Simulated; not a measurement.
# W(100) (Im-3m bulk, slab 6 Å thick) with one adsorbed N2 in a 2 × 2 cell: what a tunnelling microscope would see, part 3 of 4

Aim: relax W(100) (Im-3m bulk, slab 6 Å thick) with one adsorbed N2 in a 2 × 2 cell, then simulate its STM images at several biases, and see how charge moves on adsorption.

DFT PBE+D3(BJ), scalar-relativistic, plane waves, PAW. The steps go on from the part before.

## (6) Slab and adsorbate together, for the difference

The COD cell was measured well above room temperature, so it is larger than a cold one.

input.yaml

```yaml
crystal:
  lattice:
    - [6.3892, 0.0, 0.0]
    - [0.0, 6.3892, 0.0]
    - [0.0, 0.0, 29.4692001891]
  atoms:
    - { symbol: W, position: [0.25, 0.25, 0.3393373399] }
    - { symbol: W, position: [0.25, 0.75, 0.3393373399] }
    - { symbol: W, position: [0.75, 0.25, 0.3393373399] }
    - { symbol: W, position: [0.75, 0.75, 0.3393373399] }
    - { symbol: W, position: [0.0, 0.0, 0.3935396989] }
    - { symbol: W, position: [0.0, 0.5, 0.3935396989] }
    - { symbol: W, position: [0.5, 0.0, 0.3935396989] }
    - { symbol: W, position: [0.5, 0.5, 0.3935396989] }
    - { symbol: W, position: [0.2527839578, 0.25, 0.4460093881] }
    - { symbol: W, position: [0.2504320968, 0.75, 0.4452415954] }
    - { symbol: W, position: [0.7472160422, 0.25, 0.4460093881] }
    - { symbol: W, position: [0.7495679032, 0.75, 0.4452415954] }
    - { symbol: W, position: [0.0, 0.0008403261, 0.4998111072] }
    - { symbol: W, position: [0.0, 0.4991596739, 0.4998111072] }
    - { symbol: W, position: [0.5, -0.0038309398, 0.5016593991] }
    - { symbol: W, position: [0.5, 0.5038309398, 0.5016593991] }
    - { symbol: W, position: [0.2582078377, 0.25, 0.5497428231] }
    - { symbol: W, position: [0.2308962795, 0.75, 0.5477529731] }
    - { symbol: W, position: [0.7417921623, 0.25, 0.5497428231] }
    - { symbol: W, position: [0.7691037205, 0.75, 0.5477529731] }
    - { symbol: "N", position: [0.0, 0.25, 0.6026024765] }
    - { symbol: "N", position: [0.0, 0.25, 0.641570661] }
basis:
  ecutwfc: 420.0
  fft_grid_basis: typed
kpoints:
  mp_grid: { grid: [4, 4, 1] }
hamiltonian:
  xc: pbe
  dispersion: d3bj
  pseudopotentials: { kind: paw }
scf:
  occupations: { method: gaussian, width: 0.1 }
output:
  forces: true
  eigenvalues: true
  write_density: true
  volumetric_format: npy
  bader: true
efield:
  axis: 3
  dipole_correction: true
  ramp_width: 0.04
checkpoint:
  read: start.run
  write: ck
  compress: false
  write_wavefunctions: false
  write_every: 100000
```

Command:

```
> dft run input.yaml --threads 4 --pin off --max-ram 8847MiB --backend cpu --events-out ev --progress --plain --runs-dir out
```

Standard output:

```text
Warning: RAYON_NUM_THREADS=4 ignored (pool sized by the plan → 4); use --threads N
Engine: dft, aarch64-unknown-linux-gnu
Pseudopotentials: kind: paw
Pseudopotential: W, paw, valence charge 14, recommended cutoff 420 eV (normal), W.paw
Pseudopotential: N, paw, valence charge 5, recommended cutoff 420 eV (normal), N.paw
Functional definition: PBE
  parameter kappa = 0.804
  parameter beta = 0.06672455060314922
  exchange = pbe_x(kappa = kappa, mu = beta*pi^2/3)
  correlation = pbe_c(beta = beta)
Crystal: 22 atoms, lattice volume = 1202.988 Å³
Basis set: ecut = 420 eV, 23575 PW (Γ), exchange–correlation on 90×90×400 points (8 copies of the dense FFT grid, shifted against one another)
Bands: 174, of which v1, the nominal top of the filled ones, is band 145 counted from 1 (144 counted from 0)
Symmetry: 4 space group operations
Space group: Pmm2 (ITA 25), of the structure as read, at distance tolerance 1.1e-4 Å
k-points: 9 of 16
Non-local potential: W, projectors of the file, l = 0: 3, l = 1: 2, l = 2: 2, l = 3: 1
Non-local potential: N, projectors of the file, l = 0: 2, l = 1: 2, l = 2: 1
PAW form: soft (Blöchl's): semilocal exchange-correlation on the pseudo side does not see the compensation charge
PAW one-centre angular grid: W, 590 points (default); XC on 64 Gauss nodes
PAW one-centre angular grid: N, 110 points (default); XC on 64 Gauss nodes
Initial density: read from a saved state, or passed on in memory by an earlier SCF of this step, an earlier step, the calling program or the single point that the run made first
Stability of the state it starts from, as read at its close in the unpolarized treatment: not read negative (Ritz values of 1 − χ₀K, real part plus size of imaginary part, from 1.2 to 2.1, by its mixing steps under the symmetry group of the SCF that read it)
Initial wavefunctions: pseudopotential atomic-orbital guess
Functional: x = pbe(κ = 0.804, μ = 0.2195149727645171), c = pbe(β = 0.06672455060314922)
iter 1 solved again at ethr=7.66e-7 eV; its pass at ethr=3.10e-3 eV (dr2=2.22e-3 eV) is discarded
SCF iter   1: F=—  HF=-208453.261671 eV  |F-HF|=—  |Δ(HF+E_count)|=         —  Δρ=1.82e-6  dr2=7.20e-8  ethr=7.66e-7  p=-0.050 e·Å  D=-7.51e-3 V/Å  ΔV_dip=0.22 eV  dr2_dipole=6.12e-10  V_vac-E_F(+/−)=4.48/4.25 eV  ⟨swp⟩=4.6  Hψ=12107  notcnv=0
efield: sawtooth ramp at fractional position 0.9800 (handed on by an earlier solve), width 0.0400; the density the first Hamiltonian is built on has a dipole p = -0.050 e·Å; the dipole correction subtracts the counter field D = -7.51e-3 V/Å, which shifts the + side's vacuum level by +0.22 eV against the − side's; the planar-averaged density in the ramp window peaks in size at 9.3e-8 e/Å³
eigensolver tolerance schedule: the retry pair's looser diagonalisation over-reported the residual by 30840.59 of it (diagonalisation noise at an unbounded share of the residual, at the tolerance the schedule requests for it); recorded, not acted on — ethr = c·dr2/N_el stays at c = 1.0e-1
preconditioner: auto → LDOS  [metal: Δε(μ)=0.026 eV  Ē_g=4.534 eV  σ=0.100 eV  W_gap=0.14  n_scr=184 (ndim 8)  ℏωp=12.1 eV  f_vac=0.638  D(μ)=21.61/eV (n_scr^D=120)  β→1.0]
SCF iter   2: F=—  HF=-208453.260546 eV  |F-HF|=—  |Δ(HF+E_count)|=   1.12e-3  Δρ=1.83e-6  dr2=7.70e-8  ethr=2.48e-11  p=-0.050 e·Å  D=-7.52e-3 V/Å  ΔV_dip=0.22 eV  dr2_dipole=1.45e-9  V_vac-E_F(+/−)=4.48/4.25 eV  ⟨swp⟩=16.9  Hψ=10143  notcnv=0
SCF iter   3: F=-208453.260546 eV  HF=-208453.260546 eV  |F-HF|=8.21e-9  |Δ(HF+E_count)|=   4.05e-8  Δρ=5.89e-7  dr2=5.87e-9  ethr=2.48e-11  p=-0.050 e·Å  D=-7.52e-3 V/Å  ΔV_dip=0.22 eV  dr2_dipole=3.60e-10  V_vac-E_F(+/−)=4.48/4.25 eV  ⟨swp⟩=3.0  Hψ=5248  notcnv=0
SCF 1 converged in 3 iterations: F = -208453.260546 eV  dr2 = 5.87e-9
SCF converged after 3 iterations
Free energy (F): -208453.260546 eV
Harris-Foulkes:  -208453.260546 eV  (|F-HF|=8.21e-9)
Internal energy: -208453.152521 eV  (E = F + TS)
E sigma→0 (E₀):  -208453.206533 eV
Entropy (-TS):   -0.108025 eV (-4.910 meV/atom)
Fermi energy:    2.995662 eV
Dipole field:    D = -0.007532 V/Å  (p = -0.050072 e·Å, saw-weighted, corrected)
Work function:   Φ+ = 4.4764 eV   Φ− = 4.2544 eV
Levels:          The Fermi level and band energies are counted from a zero that moves with the ramp; work functions are not
--- Per-component energies (eV) ---
  E_band       = -7124.391236
  E_kinetic    = 9204.687254
  E_local      = -489519.948312  (includes V_loc(G=0)·N_el)
  E_nonlocal   = 124.998443
  E_hartree    = 240244.934559
  E_xc         = -5424.295230
  E_vxc        = -4882.523713  (∫ρ·V_xc dr)
  E_paw        = -171505.491511  (= ΣΔE_a)
  E_vpaw       = -2538.377787  (= ΣTr[D̂ρ^β])
  E_aug_tail   = -0.001024  (compensation charges beyond the density's cutoff)
  E_efield     = 0.000189  (sawtooth field / dipole correction)
  E_vefield    = -3.109606  (∫n·V_field dr)
  E_ewald      = 208431.511357
  E_disp       = -9.548247  (pairwise vdW)
  E_smearing   = -0.108025  (= −TS)
  E_closure    = 0.000000  (closes the sum)
  Σ components = -208453.260546   (vs F -208453.260546, Δ=0.00e0)
--- Forces (eV/Å), atoms counted from 1 ---
  atom   1  W     -0.16024137     0.00000000     1.67271346
  atom   2  W      0.04133115     0.00000000     1.65586776
  atom   3  W      0.16024137     0.00000000     1.67271346
  atom   4  W     -0.04133115     0.00000000     1.65586776
  atom   5  W      0.00000000     0.05304305    -1.69234267
  atom   6  W      0.00000000    -0.05304305    -1.69234267
  atom   7  W      0.00000000     0.04784915    -1.63649225
  atom   8  W      0.00000000    -0.04784915    -1.63649225
  atom   9  W      0.00091621     0.00000000     0.00175219
  atom  10  W      0.00012271     0.00000000    -0.00208514
  atom  11  W     -0.00091621     0.00000000     0.00175219
  atom  12  W     -0.00012271     0.00000000    -0.00208514
  atom  13  W      0.00000000    -0.00119007     0.00351121
  atom  14  W      0.00000000     0.00119007     0.00351121
  atom  15  W      0.00000000    -0.00223958     0.00312132
  atom  16  W      0.00000000     0.00223958     0.00312132
  atom  17  W     -0.00047699     0.00000000     0.00246059
  atom  18  W      0.00068476     0.00000000    -0.00693042
  atom  19  W      0.00047699     0.00000000     0.00246059
  atom  20  W     -0.00068476     0.00000000    -0.00693042
  atom  21  N      0.00000000     0.00000000    -0.00465905
  atom  22  N      0.00000000     0.00000000     0.00150407
  max |Σ_I F_I| component: 2.88e-6 eV/Å
--- Band table (eV; the first three rows and the last of 9) ---
  k-point 0: bands = ["-71.0611", "-71.0199", "-71.0198", "-71.0118", "-70.9711", "-70.9501", "-70.9497", "-70.9420", "-70.9224", "-70.8719", "-70.8553", "-70.8328", "-70.8316", "-70.8271", "-70.8240", "-70.8185", "-70.8176", "-70.8047", "-70.7987", "-70.7448", "-35.8883", "-35.8630", "-35.8449", "-35.8392", "-35.7761", "-35.7730", "-35.6107", "-35.5983", "-35.5895", "-35.5681", "-35.5063", "-35.5029", "-35.5007", "-35.4524", "-35.4506", "-35.4225", "-35.3734", "-35.3696", "-35.2928", "-35.2922", "-35.2780", "-35.2775", "-35.2465", "-35.2460", "-35.2425", "-35.1940", "-35.1915", "-35.1829", "-35.1774", "-35.1405", "-35.1108", "-35.0672", "-35.0643", "-35.0596", "-35.0291", "-35.0176", "-35.0138", "-35.0019", "-34.9950", "-34.9879", "-34.9792", "-34.9500", "-34.9192", "-34.9009", "-34.8973", "-34.8454", "-34.8336", "-34.7643", "-34.7578", "-34.7570", "-34.7399", "-34.7397", "-34.7366", "-34.7340", "-34.6684", "-34.6471", "-34.6447", "-34.6192", "-34.5925", "-34.5899", "-20.3340", "-8.2263", "-5.7501", "-4.8762", "-4.3407", "-3.9700", "-3.5054", "-2.8295", "-2.8276", "-2.7433", "-2.7256", "-2.4938", "-2.3709", "-2.2917", "-2.1601", "-2.1270", "-2.1219", "-1.5929", "-1.2505", "-1.2422", "-1.1919", "-1.1904", "-1.0543", "-0.8740", "-0.7401", "-0.3201", "-0.3139", "-0.2804", "-0.1556", "-0.1434", "0.0004", "0.0083", "0.0608", "0.0947", "0.3587", "0.4176", "0.5960", "0.6631", "0.6846", "0.6989", "0.7304", "0.8284", "1.1424", "1.1495", "1.5079", "1.6122", "1.6212", "1.6522", "1.8925", "1.9178", "1.9276", "1.9364", "1.9542", "2.0177", "2.1800", "2.2194", "2.2782", "2.6907", "2.6946", "2.7545", "2.7743", "2.8942", "2.9151", "2.9496", "2.9879", "3.0134", "3.1177", "3.2275", "3.4806", "3.5756", "3.9950", "4.0509", "4.1819", "4.2662", "4.4188", "4.4809", "4.4919", "4.5172", "4.5546", "4.6035", "4.6218", "4.6911", "4.7357", "4.7764", "4.7941", "4.8312", "5.0272", "5.1165", "5.1498", "5.1749", "5.2318", "5.2600", "5.3365", "5.5583"]
  k-point 1: bands = ["-71.0554", "-71.0261", "-71.0186", "-71.0130", "-70.9684", "-70.9534", "-70.9492", "-70.9430", "-70.9181", "-70.8718", "-70.8704", "-70.8313", "-70.8273", "-70.8260", "-70.8247", "-70.8195", "-70.8093", "-70.8024", "-70.7988", "-70.7484", "-35.8463", "-35.8321", "-35.8056", "-35.7961", "-35.7534", "-35.7397", "-35.6323", "-35.6229", "-35.6114", "-35.5711", "-35.5649", "-35.5514", "-35.4831", "-35.4701", "-35.4216", "-35.4108", "-35.3710", "-35.3678", "-35.3621", "-35.3122", "-35.2824", "-35.2685", "-35.2633", "-35.2442", "-35.2405", "-35.2335", "-35.2091", "-35.1878", "-35.1815", "-35.1748", "-35.1413", "-35.1218", "-35.0600", "-35.0518", "-35.0462", "-35.0429", "-35.0290", "-34.9991", "-34.9554", "-34.9353", "-34.9165", "-34.8923", "-34.8745", "-34.8725", "-34.8315", "-34.8293", "-34.8151", "-34.8122", "-34.8118", "-34.7728", "-34.7479", "-34.7232", "-34.7199", "-34.7002", "-34.6883", "-34.6573", "-34.6543", "-34.6421", "-34.6099", "-34.5962", "-20.3339", "-8.2198", "-5.4204", "-4.8746", "-4.3492", "-3.8280", "-3.4370", "-3.3250", "-2.8323", "-2.4819", "-2.4408", "-2.3450", "-2.1840", "-2.1483", "-2.1208", "-1.9275", "-1.9083", "-1.4950", "-1.2458", "-1.2269", "-1.1181", "-0.9711", "-0.8996", "-0.8933", "-0.7037", "-0.6490", "-0.3885", "-0.2508", "-0.1977", "-0.1159", "-0.0593", "-0.0283", "0.0425", "0.1342", "0.2265", "0.2417", "0.4899", "0.4987", "0.6794", "0.7685", "0.9238", "0.9617", "1.2477", "1.2771", "1.3349", "1.3509", "1.4225", "1.4457", "1.5386", "1.5997", "1.6136", "1.7088", "1.8367", "1.8666", "2.2779", "2.3141", "2.3522", "2.3846", "2.4009", "2.5632", "2.5920", "2.7615", "2.9743", "3.0875", "3.1638", "3.2122", "3.2361", "3.4162", "3.4583", "3.4959", "3.6057", "3.7323", "3.7811", "3.8357", "3.8628", "4.0755", "4.0906", "4.1777", "4.3505", "4.4310", "4.4797", "4.5520", "4.6649", "4.7125", "4.7632", "4.8052", "4.8432", "4.9243", "5.0157", "5.1034", "5.1390", "5.1983", "5.2146", "5.3868"]
  k-point 2: bands = ["-71.0418", "-71.0403", "-71.0161", "-71.0155", "-70.9630", "-70.9597", "-70.9477", "-70.9445", "-70.9112", "-70.8844", "-70.8717", "-70.8287", "-70.8284", "-70.8234", "-70.8222", "-70.8170", "-70.8157", "-70.7989", "-70.7918", "-70.7531", "-35.7605", "-35.7502", "-35.7494", "-35.7298", "-35.7140", "-35.6993", "-35.6941", "-35.6907", "-35.6875", "-35.6761", "-35.5652", "-35.5578", "-35.4554", "-35.4371", "-35.4287", "-35.4280", "-35.3982", "-35.3908", "-35.3887", "-35.3797", "-35.2808", "-35.2784", "-35.2726", "-35.2692", "-35.2211", "-35.2102", "-35.1804", "-35.1761", "-35.1670", "-35.1621", "-35.1570", "-35.1542", "-35.1152", "-35.1011", "-35.0629", "-35.0577", "-35.0518", "-35.0385", "-34.8895", "-34.8818", "-34.8486", "-34.8400", "-34.8348", "-34.8259", "-34.8182", "-34.8176", "-34.7930", "-34.7927", "-34.7885", "-34.7850", "-34.7828", "-34.7560", "-34.7304", "-34.7147", "-34.7119", "-34.6787", "-34.6727", "-34.6466", "-34.6287", "-34.5944", "-20.3339", "-8.2137", "-4.8731", "-4.5543", "-4.4902", "-4.3405", "-3.7110", "-3.1421", "-2.9965", "-2.1079", "-2.0340", "-2.0220", "-1.9654", "-1.8264", "-1.8200", "-1.6155", "-1.5466", "-1.5300", "-1.3074", "-1.2680", "-1.1335", "-1.1082", "-1.0801", "-1.0412", "-0.9802", "-0.8411", "-0.8328", "-0.1664", "-0.0246", "0.1027", "0.1115", "0.1822", "0.2212", "0.2693", "0.2863", "0.3702", "0.4506", "0.5561", "0.5918", "0.7237", "0.7412", "0.8844", "0.8947", "1.0290", "1.0611", "1.2268", "1.2290", "1.2873", "1.3459", "1.4136", "1.4343", "1.7160", "1.7664", "1.9112", "1.9292", "2.0796", "2.1582", "2.1899", "2.2258", "2.3116", "2.3634", "2.3897", "2.4108", "2.9212", "2.9661", "3.2091", "3.3839", "3.4867", "3.6145", "3.6483", "3.6881", "3.6956", "3.7030", "3.8591", "3.9106", "4.0209", "4.0859", "4.1609", "4.1821", "4.2515", "4.2698", "4.3898", "4.4859", "4.4922", "4.4927", "4.6359", "4.6385", "4.7195", "4.7991", "5.0002", "5.1615", "5.3422", "5.4276", "5.4341"]
  k-point 8: bands = ["-71.0293", "-71.0289", "-71.0286", "-71.0274", "-70.9558", "-70.9557", "-70.9526", "-70.9525", "-70.9007", "-70.8891", "-70.8743", "-70.8481", "-70.8231", "-70.8221", "-70.8205", "-70.8201", "-70.8116", "-70.7978", "-70.7747", "-70.7623", "-35.7325", "-35.6958", "-35.6850", "-35.6792", "-35.6721", "-35.6652", "-35.6566", "-35.6534", "-35.5957", "-35.5882", "-35.5719", "-35.5708", "-35.4909", "-35.4794", "-35.4668", "-35.4579", "-35.4427", "-35.4373", "-35.4328", "-35.4129", "-35.3687", "-35.3678", "-35.3617", "-35.3338", "-35.1818", "-35.1690", "-35.1650", "-35.1646", "-35.1642", "-35.1623", "-35.1594", "-35.1532", "-35.1524", "-35.1393", "-35.1298", "-35.1293", "-34.9501", "-34.9468", "-34.9340", "-34.9274", "-34.8481", "-34.8380", "-34.8355", "-34.8314", "-34.8152", "-34.8043", "-34.8026", "-34.7924", "-34.7647", "-34.7628", "-34.7623", "-34.7601", "-34.7270", "-34.7181", "-34.7029", "-34.6923", "-34.6417", "-34.6146", "-34.6121", "-34.6112", "-20.3335", "-8.1634", "-4.9323", "-4.3638", "-3.7086", "-3.4955", "-3.4895", "-3.4247", "-3.3759", "-2.0457", "-2.0187", "-1.9817", "-1.9715", "-1.1178", "-1.1151", "-1.0784", "-1.0580", "-1.0420", "-0.9466", "-0.9419", "-0.9129", "-0.6853", "-0.5576", "-0.5362", "-0.5305", "-0.5075", "-0.4867", "-0.4405", "-0.2822", "-0.2620", "-0.1826", "-0.1712", "-0.1416", "0.1932", "0.2056", "0.2313", "0.2370", "0.3444", "0.3532", "0.3922", "0.4371", "0.5176", "0.5327", "0.5338", "0.5451", "0.5588", "0.6063", "0.6245", "0.6336", "0.9671", "1.0355", "1.0668", "1.0673", "1.0836", "1.1730", "1.2260", "1.2880", "2.3351", "2.3674", "2.5087", "2.5253", "2.7654", "2.7904", "2.8028", "2.8036", "2.8045", "2.8057", "2.9002", "2.9301", "3.0382", "3.1130", "3.1593", "3.4920", "3.6451", "3.7234", "3.9253", "4.0052", "4.2547", "4.2551", "4.4056", "4.6144", "4.6213", "4.8326", "5.0210", "5.0272", "5.0689", "5.1359", "5.1372", "5.1548", "5.2236", "5.3857", "5.3998", "5.4054", "5.4148"]
--- Bader charges: 22 sites ---
  site symbol  charge [e]  shift [e]
     0      W     -0.0882     0.0000
     1      W     -0.0841     0.0000
     2      W     -0.0882     0.0000
     3      W     -0.0841     0.0000
     4      W      0.0683     0.0000
     5      W      0.0683     0.0000
     6      W      0.0632     0.0000
     7      W      0.0632     0.0000
     8      W      0.0591     0.0000
     9      W      0.0646     0.0000
    10      W      0.0591     0.0000
    11      W      0.0645     0.0000
    12      W      0.0991     0.0000
    13      W      0.0991     0.0000
    14      W      0.0579     0.0000
    15      W      0.0578     0.0000
    16      W      0.1141     0.0004
    17      W     -0.1047     0.0000
    18      W      0.1141     0.0004
    19      W     -0.1047     0.0000
    20      N     -0.4765     0.0009
    21      N     -0.0218     0.0001
  estimated error of the sums over rays = 9.1e-4 e
```

It took 1.8 min on 4 threads of Arm Neoverse V2, shared host; peak memory 3.9 GiB.

This gives work function 4.48 eV (top face), 4.25 eV (bottom face); dipole along +c -0.050 e·Å per cell.

[end of part 3 of 4]
